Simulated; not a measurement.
# CH4AlNS: one molecule under many settings, part 2 of 2

Gaussian basis; the settings change from run to run. Earlier steps stand in the parts before.

### 9 B2PLYP/pcseg-2

Set apart from the defaults: density fitting with cc-pVTZ-jkfit, high accuracy, the search for lower states set to light.

in.yaml

```yaml
crystal:
  periodic: [false, false, false]
  atoms:
    - {symbol: N, position_ang: [-0.778950, 1.194001, 0.579553]}
    - {symbol: Al, position_ang: [0.662336, 0.211305, 0.367762]}
    - {symbol: C, position_ang: [0.446630, -1.354383, -0.816846]}
    - {symbol: S, position_ang: [-0.994612, -1.631117, -1.501361]}
    - {symbol: H, position_ang: [-0.855179, 2.023969, 1.143247]}
    - {symbol: H, position_ang: [-1.654904, 0.977137, 0.129888]}
    - {symbol: H, position_ang: [2.018763, 0.585305, 1.090792]}
    - {symbol: H, position_ang: [1.248216, -2.063317, -1.048835]}
basis:
  gaussian: {orbitals: pcseg-2, fitting: {mean_field: cc-pVTZ-jkfit}}
hamiltonian: {xc: {name: B2PLYP}}
accuracy: high
scf: {lower_state_search: light}
output: {forces: true}
```

Started as:

```sh
dft run in.yaml --threads 2 --pin off --events-out ev --progress --plain --max-ram 4352MiB
```

Standard output:

```text
Functional definition: B2PLYP
  name "B2PLYP"
  cite "Grimme, J. Chem. Phys. 124, 034108 (2006) doi:10.1063/1.2148954"
  cite "Becke, Phys. Rev. A 38, 3098 (1988) doi:10.1103/PhysRevA.38.3098"
  cite "Lee, Yang & Parr, Phys. Rev. B 37, 785 (1988) doi:10.1103/PhysRevB.37.785"
  parameter a = 0.53
  parameter c = 0.27
  exchange = (1 - a)*b88_x + a*exact_x
  correlation = (1 - c)*lyp_c + c*(mp2_os + mp2_ss)
520 factors; integrals over basis functions are off by at most 9.2e-1 eV
mean field evaluation 1: about -20004.4836 eV, gradient 6.1e1 eV
mean field evaluation 2: about -20004.4845 eV, gradient 6.1e1 eV
mean field evaluation 4: about -20011.9552 eV, gradient 6.1e0 eV
mean field evaluation 8: about -20012.0507 eV, gradient 4.8e-2 eV
mean field evaluation 16: about -20012.0508 eV, gradient 3.0e-5 eV
mean field -20012.05076996 eV, -735.4293011406 hartree, gradient 7.8e-8 eV, S^2 0.000000; 0 other end points of the search recorded, 0 dependent functions left out
12 core orbitals not correlated: weight in the atoms' cores, before any rotation towards them, 1.000 or more for the frozen orbitals, at most 0.000 for the correlated occupied ones
reference -20012.05079710 eV, -735.4293021380 hartree; 11, 11 occupied and 161, 161 virtual orbitals, 520 factors
second order -20.27546369 eV of doubles, -0.00000000 eV of singles
the calculation of the forces begins
Total energy: -20017.52517229 eV, -735.6304817158 hartree
Atom 0 at    -0.778950     1.194001     0.579553 Å, force    -0.098181     0.056137     0.006686 eV/Å
Atom 1 at     0.662336     0.211305     0.367762 Å, force     0.240940    -0.020692     0.066658 eV/Å
Atom 2 at     0.446630    -1.354383    -0.816846 Å, force     0.474919     0.008369     0.166643 eV/Å
Atom 3 at    -0.994612    -1.631117    -1.501361 Å, force    -0.399238    -0.120927    -0.220953 eV/Å
Atom 4 at    -0.855179     2.023969     1.143247 Å, force    -0.028361    -0.036627    -0.035588 eV/Å
Atom 5 at    -1.654904     0.977137     0.129888 Å, force     0.033960     0.054528     0.050192 eV/Å
Atom 6 at     2.018763     0.585305     1.090792 Å, force    -0.122450    -0.033983    -0.065375 eV/Å
Atom 7 at     1.248216    -2.063317    -1.048835 Å, force    -0.101590     0.093195     0.031738 eV/Å
Dipole moment:     0.110609     0.184807     0.168881 e Å
```

It took 12 s on 2 threads of Intel Xeon 6975P-C, shared host.

Largest force 0.503 eV/Å, dipole 1.31 D.

### 10 B97/6-31G

Options: charge +1, multiplicity 2.

Changes to in.yaml since step 9:

```diff
@@ -12,6 +12,6 @@
 basis:
-  gaussian: {orbitals: pcseg-2, fitting: {mean_field: cc-pVTZ-jkfit}}
-hamiltonian: {xc: {name: B2PLYP}}
-accuracy: high
-scf: {lower_state_search: light}
+  gaussian: {orbitals: 6-31G}
+total_charge: 1
+magnetization: {spin_polarized: true, initial_magnetization: 1}
+hamiltonian: {xc: {name: B97}}
 output: {forces: true}
```

Same command.

Standard output:

```text
Functional definition: B97
  name "B97"
  cite "Becke, J. Chem. Phys. 107, 8554 (1997) doi:10.1063/1.475007"
  parameter cx = 0.1943
  parameter cx0 = 0.8094
  parameter cx1 = 0.5073
  parameter cx2 = 0.7481
  parameter css0 = 0.1737
  parameter css1 = 2.3487
  parameter css2 = -2.4868
  parameter cos0 = 0.9454
  parameter cos1 = 0.7471
  parameter cos2 = -4.5961
  exchange = spin_sum(e_x_unif_s*poly(b97_u_x, cx0, cx1, cx2)) + cx*exact_x
  correlation = spin_sum(e_c_pw_same_spin*poly(b97_u_same, css0, css1, css2))
      + integral(e_c_pw_opposite_spin*poly(b97_u_opposite, cos0, cos1, cos2))
665 factors; integrals over basis functions are off by at most 2.5e-4 eV
mean field evaluation 1: about -19992.6119 eV, gradient 6.3e1 eV
mean field evaluation 2: about -19942.9838 eV, gradient 9.5e1 eV
mean field evaluation 4: about -20008.7132 eV, gradient 1.5e1 eV
mean field evaluation 8: about -20010.0825 eV, gradient 3.3e-1 eV
mean field evaluation 16: about -20010.1870 eV, gradient 1.6e-3 eV
mean field evaluation 32: about -20008.8399 eV, gradient 1.3e1 eV
mean field -20010.18699197 eV, -735.3608085629 hartree, gradient 1.3e-5 eV, S^2 0.758946; 5 other end points of the search recorded, 0 dependent functions left out
the calculation of the forces begins
reference -20010.18701854 eV, -735.3608095395 hartree; 23, 22 occupied and 29, 30 virtual orbitals, 665 factors
Total energy: -20010.18701854 eV, -735.3608095395 hartree
Atom 0 at    -0.778950     1.194001     0.579553 Å, force    -0.521155    -0.429121    -0.481538 eV/Å
Atom 1 at     0.662336     0.211305     0.367762 Å, force     1.159864     1.253708     1.282240 eV/Å
Atom 2 at     0.446630    -1.354383    -0.816846 Å, force     0.270286    -0.842008    -0.505663 eV/Å
Atom 3 at    -0.994612    -1.631117    -1.501361 Å, force    -1.133903    -0.325950    -0.616091 eV/Å
Atom 4 at    -0.855179     2.023969     1.143247 Å, force     0.082197     0.303465     0.243624 eV/Å
Atom 5 at    -1.654904     0.977137     0.129888 Å, force    -0.470222     0.226584     0.002943 eV/Å
Atom 6 at     2.018763     0.585305     1.090792 Å, force     0.182866    -0.275675    -0.134485 eV/Å
Atom 7 at     1.248216    -2.063317    -1.048835 Å, force     0.430068     0.088998     0.208969 eV/Å
Dipole moment:     0.046999    -0.320162    -0.211404 e Å
```

It took 6 s on 2 threads of Intel Xeon 6975P-C, shared host.

Largest force 2.136 eV/Å, ⟨S²⟩ 0.759.

### 11 The runs in one table

| level | charge | multiplicity | geometry | functions | energy (eV) | time |
| --- | --- | --- | --- | --- | --- | --- |
| r2SCAN0/def2-TZVPD | 1 | 2 | shaken | 199 | -20011.629 | 12 s |
| BHLYP/6-31++G** | 0 | 3 | relaxed | 108 | -20021.505 | 5.5 s |
| HSE06/def2-mTZVPP | 0 | 1 | relaxed | 112 | -20015.121 | 1.8 s |
| wB97X-V/cc-pVTZ-DK | 0 | 1 | relaxed | 184 | -20065.480 | 22 s |
| wPBEh/6-31G | 0 | 1 | shaken | 52 | -20010.617 | 1 s |
| rPW86-PBE/def2-mTZVP | 1 | 2 | shaken | 94 | -20040.003 | 7.5 s |
| r2SCAN50/cc-pVTZ | 0 | 1 | shaken | 184 | -20059.366 | 1.6 s |
| B2PLYP/pcseg-2 | 0 | 1 | relaxed | 184 | -20017.525 | 12 s |
| B97/6-31G | 1 | 2 | relaxed | 52 | -20010.187 | 6 s |

### 12 Results

The summary covers parts 1 to 2.

| quantity | value |
| --- | --- |
| runs | 9 |
| quickest | wPBEh/6-31G, 1 s |
| slowest | wB97X-V/cc-pVTZ-DK, 22 s |
| spread of total energies, same state and geometry | 50.4 eV |
| dipole, same state and geometry | 1.31 to 1.37 D |

What this shows: Run time spans a factor of 22, from wPBEh/6-31G to wB97X-V/cc-pVTZ-DK. The jobs differ in tasks and options as well as level. The totals spread over 50 eV; they can't be compared across methods or bases. Some of these runs are scalar-relativistic and others not, which shifts the totals of all-electron atoms past neon by eV; core potentials, where a basis has them, take the core out of the total altogether. At the PBE0-D4/def2-TZVP geometry and in the same state, runs without warnings or point charges leave forces up to 0.50 eV/Å (B2PLYP/pcseg-2), against 22.5 eV/Å where the atoms were moved. At that geometry and state the dipole changes by 4 % between the lowest and highest value.
